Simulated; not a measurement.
# CH₆GeTe: trial inputs and their diagnosis

3 inputs were typed for CH₆GeTe. Each is run as it stands; the log then has to tell whether the result can be used.

Program: an electronic-structure code, Gaussian basis. Level of theory: the settings change from run to run. These are calculated values, not measurements.

**1. The relaxed structure**

The geometry comes from an earlier relaxation with PBE0-D4 in a triple-zeta def2 set; it is a stationary point, not always the lowest conformer. Te takes a core potential in def2 sets; no spin-orbit term is included.

9 atoms, charge 0, spin multiplicity 1.

Atoms are counted from 1 here; the program's logs count them from 0.

Bond lengths: C1–Te2 2.149 Å, C1–H4 1.087 Å, C1–H5 1.089 Å, C1–H6 1.087 Å, Te2–Ge3 2.547 Å, Ge3–H7 1.535 Å, Ge3–H8 1.539 Å, Ge3–H9 1.539 Å. Angles: Te2–C1–H4 109.8°, Te2–C1–H5 106.6°, Te2–C1–H6 109.8°, H4–C1–H5 109.8°, H4–C1–H6 111.0°, H5–C1–H6 109.8°, C1–Te2–Ge3 94.1°, Te2–Ge3–H7 107.2°, Te2–Ge3–H8 110.4°, Te2–Ge3–H9 110.4°, H7–Ge3–H8 110.0°, H7–Ge3–H9 110.0°, H8–Ge3–H9 108.8°.

**2. Try 1**

in.yaml reads:

```yaml
crystal:
  periodic: [false, false, false]
  atoms:
    - {symbol: C, position_ang: [-0.485507, 0.844252, -0.608533]}
    - {symbol: Te, position_ang: [0.885546, 0.424430, -0.589578]}
    - {symbol: Ge, position_ang: [0.625956, -0.816395, 0.628878]}
    - {symbol: H, position_ang: [-0.829906, 0.224336, -0.772401]}
    - {symbol: H, position_ang: [-0.623579, 1.217324, -1.210435]}
    - {symbol: H, position_ang: [-0.808525, 1.081546, -0.052111]}
    - {symbol: H, position_ang: [1.502141, -1.263879, 0.778664]}
    - {symbol: H, position_ang: [-0.127955, -1.569740, 0.228632]}
    - {symbol: H, position_ang: [0.120908, -0.309016, 1.556349]}
basis:
  gaussian: {orbitals: def2-TZVPP}
total_charge: -1
magnetization: {spin_polarized: true, initial_magnetization: 1}
hamiltonian: {xc: {name: wPBEh}}
```

On the command line:

```sh
$ dft run in.yaml --threads 4 --pin off --events-out ev --progress --plain --max-ram 10444MiB
```

Output:

```text
Functional definition: wPBEh
  name "wPBEh"
  cite "Heyd, Scuseria & Ernzerhof, J. Chem. Phys. 118, 8207 (2003) doi:10.1063/1.1564060"
  cite "Krukau, Vydrov, Izmaylov & Scuseria, J. Chem. Phys. 125, 224106 (2006) doi:10.1063/1.2404663"
  cite "Heyd & Scuseria, J. Chem. Phys. 120, 7274 (2004) doi:10.1063/1.1668634"
  cite "Ernzerhof & Perdew, J. Chem. Phys. 109, 3313 (1998) doi:10.1063/1.476928"
  cite "Perdew, Burke & Ernzerhof, Phys. Rev. Lett. 77, 3865 (1996) doi:10.1103/PhysRevLett.77.3865"
  parent pbe
  parameter a = 0.25
  parameter omega = 0.11/bohr
  exchange = wpbe_x - a*pbe_x_sr(omega) + a*exact_x_sr(omega)
  correlation = pbe_c
1373 factors; their error is unknown
92 factors; integrals over basis functions are off by at most 3.3e-7 eV
mean field evaluation 1: about -64873.7682 eV, gradient 6.2e1 eV
mean field evaluation 2: about -64866.7195 eV, gradient 7.3e1 eV
mean field evaluation 4: about -64885.7098 eV, gradient 4.5e0 eV
mean field evaluation 8: about -64886.1772 eV, gradient 3.9e-1 eV
mean field evaluation 16: about -64886.1776 eV, gradient 1.0e-3 eV
mean field evaluation 32: about -64886.0707 eV, gradient 1.8e0 eV
mean field -64886.17758330 eV, -2384.5230447555 hartree, gradient 3.1e-5 eV, S^2 0.750953; 6 other end points of the search recorded, 0 dependent functions left out
reference -64886.17762079 eV, -2384.5230461333 hartree; 35, 34 occupied and 178, 179 virtual orbitals, 1373 factors
Total energy: -64886.17762079 eV, -2384.5230461333 hartree
```

It took 12 s on 4 threads of Arm Neoverse V2, shared host; peak memory 1 GiB.

Diagnosis: The run converged, but a converged run isn't a right one. The geometry is squeezed well below its size. The shortest distance is 0.69 Å (C1–H6), against 1.09 Å in the relaxed molecule. It also asks for charge -1 and multiplicity 2, another species or state than the molecule above. Its coordinates are also moved off the relaxed structure (shortest distance 0.69 Å, against 1.09 Å), and have to be restored too. Its energy is no property of the relaxed molecule. Cure: use the relaxed coordinates, and set charge and spin to those of the species named.

**3. Try 2**

in.yaml reads:

```yaml
crystal:
  periodic: [false, false, false]
  atoms:
    - {symbol: C, position_ang: [-0.824102, 1.210643, -1.045069]}
    - {symbol: Te, position_ang: [1.247514, 0.603443, -0.824620]}
    - {symbol: Ge, position_ang: [0.819089, -1.204044, 0.949496]}
    - {symbol: H, position_ang: [-1.384640, 0.353368, -1.350433]}
    - {symbol: H, position_ang: [-0.823218, 1.944084, -1.735174]}
    - {symbol: H, position_ang: [-1.184156, 1.545370, -0.005120]}
    - {symbol: H, position_ang: [2.204213, -1.767880, 1.324339]}
    - {symbol: H, position_ang: [-0.148350, -2.199711, 0.399388]}
    - {symbol: H, position_ang: [0.196144, -0.538997, 2.180151]}
basis:
  gaussian: {orbitals: def2-TZVPD, point_charges: [{charge: 1.00, position_ang: [4.853, 0.167, -0.759]}]}
hamiltonian: {xc: {name: wB97X-D}, dispersion: d3bj}
```

Launched as before.

Output:

```text
Error: YAML parse error: error: line 15 column 19: hamiltonian.xc: no functional is named "wB97X-D"; the names, which are not case-sensitive, are SVWN5, SPW92, PBE, PBE0, PBEsol, revPBE, revPBE0, RPBE, rPW86-PBE, HSE06, wPBEh, LC-wPBE, HISS, HF, BLYP, B3LYP, B3LYP5, BHLYP, CAM-B3LYP, r2SCAN, r2SCANh, r2SCAN0, r2SCAN50, B97, wB97, wB97X, wB97X-V, B97M-V, wB97M-V, B2PLYP, B2GP-PLYP, PBE0-DH, PBE-QIDH
  --> <input>:15:19
   |
13 | basis:
14 |   gaussian: {orbitals: def2-TZVPD, point_charges: [{charge: 1.00, position_ang: [4.…
15 | hamiltonian: {xc: {name: wB97X-D}, dispersion: d3bj}
   |                   ^ hamiltonian.xc: no functional is named "wB97X-D"; the names, which are not case-sensitive, are SVWN5, SPW92, PBE, PBE0, PBEsol, revPBE, revPBE0, RPBE, rPW86-PBE, HSE06, wPBEh, LC-wPBE, HISS, HF, BLYP, B3LYP, B3LYP5, BHLYP, CAM-B3LYP, r2SCAN, r2SCANh, r2SCAN0, r2SCAN50, B97, wB97, wB97X, wB97X-V, B97M-V, wB97M-V, B2PLYP, B2GP-PLYP, PBE0-DH, PBE-QIDH
```

Run time: 0.05 s. Hardware: 4 threads of Arm Neoverse V2, shared host.

**Diagnosis.** The program refused the input. The method's name isn't one that the program takes here. Its coordinates are also moved off the relaxed structure (shortest distance 1.01 Å, against 1.09 Å), and have to be restored too. Fix: name a functional that the program knows, and remove the point charge.

**4. Try 3**

in.yaml reads:

```yaml
crystal:
  periodic: [false, false, false]
  atoms:
    - {symbol: C, position_ang: [-0.555855, 0.832673, -0.593277]}
    - {symbol: Te, position_ang: [0.761472, 0.369114, -0.565120]}
    - {symbol: Ge, position_ang: [0.484985, -0.816062, 0.667705]}
    - {symbol: H, position_ang: [-0.969095, 0.204551, -0.928305]}
    - {symbol: H, position_ang: [-0.581949, 1.190054, -1.212975]}
    - {symbol: H, position_ang: [-0.694870, 0.937400, -0.020632]}
    - {symbol: H, position_ang: [1.293418, -1.262785, 0.791357]}
    - {symbol: H, position_ang: [-0.088253, -1.341359, 0.277804]}
    - {symbol: H, position_ang: [0.102262, -0.372694, 1.321568]}
basis:
  gaussian: {orbitals: def2-TZVP}
hamiltonian: {xc: {name: PBE0-DH}}
accuracy: high
output: {forces: true}
```

Launched as before.

Output:

```text
Functional definition: PBE0-DH
  name "PBE0-DH"
  cite "Brémond & Adamo, J. Chem. Phys. 135, 024106 (2011) doi:10.1063/1.3604569"
  cite "Perdew, Burke & Ernzerhof, Phys. Rev. Lett. 77, 3865 (1996) doi:10.1103/PhysRevLett.77.3865"
  parameter a = 1/2
  parameter c = 1/8
  exchange = (1 - a)*pbe_x + a*exact_x
  correlation = (1 - c)*pbe_c + c*(mp2_os + mp2_ss)
2942 factors; integrals over basis functions are off by at most 4.5e-9 eV
mean field evaluation 1: about -64837.6069 eV, gradient 8.7e1 eV
mean field evaluation 2: about -64838.2383 eV, gradient 8.6e1 eV
mean field evaluation 4: about -64849.4673 eV, gradient 1.1e1 eV
mean field evaluation 8: about -64849.6576 eV, gradient 6.2e-1 eV
mean field evaluation 16: about -64849.6581 eV, gradient 2.5e-4 eV
mean field -64849.65810563 eV, -2383.1809787049 hartree, gradient 6.1e-8 eV, S^2 0.000000; 0 other end points of the search recorded, 0 dependent functions left out
14 core orbitals not correlated: weight in the atoms' cores, before any rotation towards them, 1.000 or more for the frozen orbitals, at most 0.000 for the correlated occupied ones
reference -64849.65810719 eV, -2383.1809787623 hartree; 20, 20 occupied and 131, 131 virtual orbitals, 2942 factors
second order -32.09856934 eV of doubles, -0.00000000 eV of singles
the calculation of the forces begins
Total energy: -64853.67042836 eV, -2383.3284288456 hartree
Atom 0 at    -0.555855     0.832673    -0.593277 Å, force   -25.183771    -4.672731   -45.391368 eV/Å
Atom 1 at     0.761472     0.369114    -0.565120 Å, force    72.945407    12.178806   -33.121248 eV/Å
Atom 2 at     0.484985    -0.816062     0.667705 Å, force    21.608215    -3.139966     9.751043 eV/Å
Atom 3 at    -0.969095     0.204551    -0.928305 Å, force   -12.336655   -14.373995    -6.079600 eV/Å
Atom 4 at    -0.581949     1.190054    -1.212975 Å, force    -4.599983    24.362120   -32.634090 eV/Å
Atom 5 at    -0.694870     0.937400    -0.020632 Å, force   -24.021353    18.486022    80.677414 eV/Å
Atom 6 at     1.293418    -1.262785     0.791357 Å, force    41.587146   -23.825355     7.843814 eV/Å
Atom 7 at    -0.088253    -1.341359     0.277804 Å, force   -43.082913   -39.863874   -28.333878 eV/Å
Atom 8 at     0.102262    -0.372694     1.321568 Å, force   -26.916094    30.848974    47.287913 eV/Å
Dipole moment:    -0.570117    -0.071336     0.133408 e Å
```

Wall time 29 s (4 threads of Arm Neoverse V2, shared host); peak memory 0.89 GiB.

**Diagnosis.** The run converged, but a converged run isn't a right one. The geometry is squeezed well below its size. The shortest distance is 0.60 Å (C1–H6), against 1.09 Å in the relaxed molecule. Its energy is no property of the relaxed molecule. Fix: use the relaxed coordinates.

**5. Summary**

```csv
try,level,ended,cause,time
1,wPBEh/def2-TZVPP,converged,the geometry is squeezed well below its size,12 s
2,wB97X-D/def2-TZVPD,refused,the method's name isn't one that the program takes here,0.05 s
3,PBE0-DH/def2-TZVP,converged,the geometry is squeezed well below its size,29 s
```

2 converged, 1 refused. A refusal costs next to no computing time. The dangerous case is the input that converges on a wrong geometry, charge, spin, basis or grid: often only a look at the input shows it.
